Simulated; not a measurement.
**SnSe2: Fermi surface or band edges**

Is SnSe2 a metal, and what do its states look like over the zone? Levels and slopes are computed on a dense mesh; the geometry is as given.

Computed with an electronic-structure code (DFT PBE, spin-orbit coupling, plane waves, PAW; levels and slopes on a dense k mesh at the converged density, unless a step's input says otherwise).

**Measured values to compare with.**

“Temperature Dependent Excitonic Transition Energy and Enhanced Electron-Phonon Coupling in Layered Ternary SnS2-xSex Semiconductors with Fully Tunable Stoichiometry”, 2021, pmc:8069899 reports, for a bulk crystal of SnSe2 at 0 K: band gap 1.346 eV (an exciton energy, a little under the gap).

The runs below are set against these values where they give the same quantity.

## (1) Starting point

Symmetry: P-3m1, No. 164, trigonal system. Conventional cell: a = 3.811 Å, b = 3.811 Å, c = 6.136 Å, α = 90.00°, β = 90.00°, γ = 120.00°. Around Sn (site symmetry -3m) lie 6 Se at 2.68 Å. Around Se (site symmetry 3m) lie 3 Sn at 2.68 Å.

Coordinates:

```xyz
3
Lattice="3.8110 0.0000 0.0000 -1.9055 3.3004 0.0000 0.0000 0.0000 6.1360" Properties=species:S:1:pos:R:3 pbc="T T T"
Sn    0.0000    0.0000    0.0000
Se    0.0000    2.2003    1.5279
Se    1.9055    1.1001    4.6081
```

The structure comes from the Crystallography Open Database and is not relaxed.

## (2) The run

input.yaml

```yaml
crystal:
  lattice:
    - [3.811, 0.0, 0.0]
    - [-1.9055, 3.30042281, 0.0]
    - [0.0, 0.0, 6.136]
  atoms:
    - { symbol: Sn, position: [0.0, 0.0, 0.0] }
    - { symbol: Se, position: [0.33333333, 0.66666667, 0.249] }
    - { symbol: Se, position: [0.66666667, 0.33333333, 0.751] }
basis:
  ecutwfc: 420
kpoints:
  mp_grid: { grid: [12, 12, 8] }
hamiltonian:
  xc: pbe
scf:
  occupations: { method: gaussian, width: 0.05 }
output:
  forces: true
  eigenvalues: true
  eigenstates:
    nscf_kmesh: { grid: [18, 18, 10] }
    top_band: c12
    de_dk: true
    localisation: true
  stress: true
checkpoint:
  write: ck
  compress: false
  write_wavefunctions: false
  write_every: 100000
magnetization:
  noncollinear: true
  spin_orbit: true
```

Run with:

```console
$ dft run input.yaml --threads 1 --pin off --max-ram 3072MiB --backend cpu --events-out ev --progress --plain --runs-dir out
```

What it wrote (excerpt; [...] marks lines left out):

```text
Warning: RAYON_NUM_THREADS=1 ignored (pool sized by the plan → 1); use --threads N
[...]
Pseudopotentials: kind: paw_fr
Pseudopotential: Sn, paw_fr, valence charge 14, recommended cutoff 420 eV (normal), Sn.paw#standard-fr
Pseudopotential: Se, paw_fr, valence charge 16, recommended cutoff 420 eV (normal), Se.paw#standard-fr
Functional definition: PBE
[...]
non-collinear run that drives no moment, with spin-orbit: no starting moment large enough to seed its density (crystal.atoms[].spin), no starting occupations that ask for one, no magnetisation constraint and no magnetic field, so the semilocal B_xc is pinned to zero
Crystal: 3 atoms, lattice volume = 77.178 Å³
Basis set: ecut = 420 eV, 1485 PW (Γ), exchange–correlation on 54×54×90 points (8 copies of the dense FFT grid, shifted against one another)
Bands: 56, of which v1, the nominal top of the filled ones, is band 46 counted from 1 (45 counted from 0)
Symmetry: 12 space group operations + 12 with time reversal
Magnetic group: BNS 164.86 (UNI 1316), of the structure as read, at distance tolerance 4.3e-5 Å
k-points: 131 of 1152
Projection manifold: j_resolved (fully-relativistic pseudo-atomic orbitals)
[...]
SCF iter   1: F=—  HF=-16966.123515 eV  |F-HF|=—  |Δ(HF+E_count)|=         —  Δρ=3.47e-2  dr2=1.47e0  dr2_m=0.00e0 (ungated)  ethr=3.10e-3  |M|=0.00e0 ∫|m|=0.00e0 μB  |m|>n=0.0e0 m-floor=0.0e0 τ_xc=0.0e0  β_m=0.30  ⟨swp⟩=8.3  Hψ=17864  notcnv=0  defer=42
[...]
spin=Noncollinear: Resta preconditioning applied to the charge; magnetization (m_x, m_y, m_z) channels mix plain (no charge-response kernel on spin).
[...]
SCF iter  12: F=-16965.748191 eV  HF=-16965.748191 eV  |F-HF|=7.28e-12  |Δ(HF+E_count)|=  3.27e-11  Δρ=3.06e-8  dr2=7.30e-13  dr2_m=0.00e0 (ungated)  ethr=1.00e-12  |M|=0.00e0 ∫|m|=0.00e0 μB  |m|>n=0.0e0 m-floor=0.0e0 τ_xc=0.0e0  ⟨swp⟩=12.0  Hψ=18472  notcnv=0
[...]
NSCF: frozen V_eff on 330 k-points
SCF converged after 12 iterations
Magnetization: |M| = 0.0000 μB,  M = (+0.0000, +0.0000, +0.0000) μB
Absolute magnetization: 0.0000 μB (∫|m|)
  site 0: m = (+0.0000, +0.0000, +0.0000) μB, |m| = 0.0000 μB  (R = 1.10 Å)
  site 1: m = (+0.0000, +0.0000, +0.0000) μB, |m| = 0.0000 μB  (R = 1.10 Å)
  site 2: m = (+0.0000, +0.0000, +0.0000) μB, |m| = 0.0000 μB  (R = 1.10 Å)
Free energy (F): -16965.748191 eV
[...]
E sigma→0 (E₀):  -16965.748191 eV
Fermi energy:    8.544373 eV
[...]
--- Forces (eV/Å), atoms counted from 1 ---
  atom   1  Sn     0.00000000     0.00000000     0.00000000
  atom   2  Se     0.00000000     0.00000000     0.79109609
  atom   3  Se     0.00000000    -0.00000000    -0.79109609
[...]
--- Stress (GPa, compression-positive) ---
        5.064282       0.000000       0.000000
        0.000000       5.064282       0.000000
        0.000000       0.000000       6.553975
  P = ⅓ Tr σ = 5.5608 GPa (55.608 kbar)
--- Band table (eV; the first three rows and the last of 131) ---
[...]
--- Fermi surface from the table of eigenstates not read: on its mesh, or on one of the eight of every second point, the electrons fill whole bands (an insulator's do; a metal wants a denser output.eigenstates.nscf_kmesh) ---
```

It took 8.8 min on 1 thread of Arm Neoverse V1, shared host; peak memory 1.4 GiB.

The time includes the short passes below, which read the saved density.

## (3) Levels on the dense mesh

Levels at named points, in eV from the valence-band top, on the 18×18×10 mesh:

```csv
band,Γ,A,K,H,M,L,lowest,highest
42,-0.60,-0.69,-3.42,-3.80,-2.69,-2.03,-3.80,-0.56
41,-0.60,-0.69,-3.42,-3.80,-2.69,-2.03,-3.80,-0.56
44,-0.34,-0.46,-1.62,-0.49,-1.29,-0.99,-1.90,-0.25
43,-0.34,-0.46,-1.62,-0.49,-1.29,-0.99,-1.90,-0.25
46,-0.02,-0.18,-1.57,-0.40,-0.37,-0.70,-1.57,0.00
45,-0.02,-0.18,-1.57,-0.40,-0.37,-0.70,-1.57,0.00
47,1.04,2.39,1.36,2.48,1.10,0.81,0.68,2.48
48,1.04,2.39,1.36,2.48,1.10,0.81,0.68,2.48
```

## (4) Curvature at the band extrema

A second pass solves small stars of points around each extremum from the saved density; its log was not kept.

input.yaml

```yaml
crystal:
  lattice:
    - [3.811, 0.0, 0.0]
    - [-1.9055, 3.30042281, 0.0]
    - [0.0, 0.0, 6.136]
  atoms:
    - { symbol: Sn, position: [0.0, 0.0, 0.0] }
    - { symbol: Se, position: [0.33333333, 0.66666667, 0.249] }
    - { symbol: Se, position: [0.66666667, 0.33333333, 0.751] }
basis:
  ecutwfc: 420
kpoints:
  mp_grid: { grid: [12, 12, 8] }
hamiltonian:
  xc: pbe
scf:
  occupations: { method: gaussian, width: 0.05 }
checkpoint:
  read: start.run
  post_process_only: true
magnetization:
  noncollinear: true
  spin_orbit: true
output:
  eigenstates:
    kpoints:
      - [0.0, 0.1281671, -0.0380008]
      - [0.0072785, 0.1245279, -0.0380008]
      - [-0.0072785, 0.1318064, -0.0380008]
      - [0.0, 0.1344705, -0.0380008]
      - [0.0, 0.1218638, -0.0380008]
      - [0.0, 0.1281671, -0.0262819]
      - [0.0, 0.1281671, -0.0497197]
      - [0.0555556, 0.0555556, 0.0]
      - [0.062834, 0.0519163, 0.0]
      - [0.0482771, 0.0591948, 0.0]
      - [0.0555556, 0.0618589, 0.0]
      - [0.0555556, 0.0492522, 0.0]
      - [0.0555556, 0.0555556, 0.0117189]
      - [0.0555556, 0.0555556, -0.0117189]
      - [0.0, 0.0, -0.5]
      - [0.0072785, -0.0036392, -0.5]
      - [-0.0072785, 0.0036392, -0.5]
      - [0.0, 0.0063033, -0.5]
      - [0.0, -0.0063033, -0.5]
      - [0.0, 0.0, -0.4882811]
      - [0.0, 0.0, -0.5117189]
      - [0.2777778, 0.3518519, -0.5]
      - [0.2850563, 0.3482126, -0.5]
      - [0.2704993, 0.3554911, -0.5]
      - [0.2777778, 0.3581552, -0.5]
      - [0.2777778, 0.3455485, -0.5]
      - [0.2777778, 0.3518519, -0.4882811]
      - [0.2777778, 0.3518519, -0.5117189]
      - [0.0, 0.4564981, 0.3269902]
      - [0.0072785, 0.4528589, 0.3269902]
      - [-0.0072785, 0.4601373, 0.3269902]
      - [0.0, 0.4628014, 0.3269902]
      - [0.0, 0.4501948, 0.3269902]
      - [0.0, 0.4564981, 0.3387091]
      - [0.0, 0.4564981, 0.3152713]
      - [0.0, 0.0, 0.0]
      - [0.0072785, -0.0036392, 0.0]
      - [-0.0072785, 0.0036392, 0.0]
      - [0.0, 0.0063033, 0.0]
      - [0.0, -0.0063033, 0.0]
      - [0.0, 0.0, 0.0117189]
      - [0.0, 0.0, -0.0117189]
      - [0.3333333, 0.3333333, 0.0]
      - [0.3406118, 0.3296941, 0.0]
      - [0.3260549, 0.3369726, 0.0]
      - [0.3333333, 0.3396367, 0.0]
      - [0.3333333, 0.32703, 0.0]
      - [0.3333333, 0.3333333, 0.0117189]
      - [0.3333333, 0.3333333, -0.0117189]
    top_band: c12
    de_dk: true
```

Valence band: six equivalent maxima away from the named points and lines, principal masses 0.31, 1.00 and 3.31 mₑ; one maximum at A, 0.19 eV below the edge, principal masses 0.31, 0.31 and 3.12 mₑ.

Conduction band: six equivalent minima away from the named points and lines, principal masses 0.20, 0.37 and 0.66 mₑ; one minimum at Γ, 0.37 eV above the edge, principal masses 0.11, 0.11 and 0.12 mₑ; two equivalent minima at K, 0.69 eV above the edge, principal masses 0.41, 0.85 and 0.85 mₑ.

## (5) Summary of results

```
         quantity                                                                                                value
              gap                                                                                    0.66 eV, indirect
      valence top  six equivalent maxima away from the named points and lines, principal masses 0.31, 1.00 and 3.31 mₑ
conduction bottom  six equivalent minima away from the named points and lines, principal masses 0.20, 0.37 and 0.66 mₑ
```

What this shows: The gap is indirect, 0.66 eV at this level of theory. Against the measured gap of SnSe2, 1.346 eV (an exciton energy, a little under the gap; 0 K; “Temperature Dependent Excitonic Transition Energy and Enhanced Electron-Phonon Coupling in Layered Ternary SnS2-xSex Semiconductors with Fully Tunable Stoichiometry”, 2021, pmc:8069899), the calculated 0.66 eV is off by -0.69 eV. 2 values of this kind are on record (1.207 to 1.346 eV); this one was drawn at random. The geometry is not relaxed, and temperature is missing.

These are semilocal Kohn-Sham gaps, which aren't the measured quantity. Such gaps usually fall short of the measured ones.
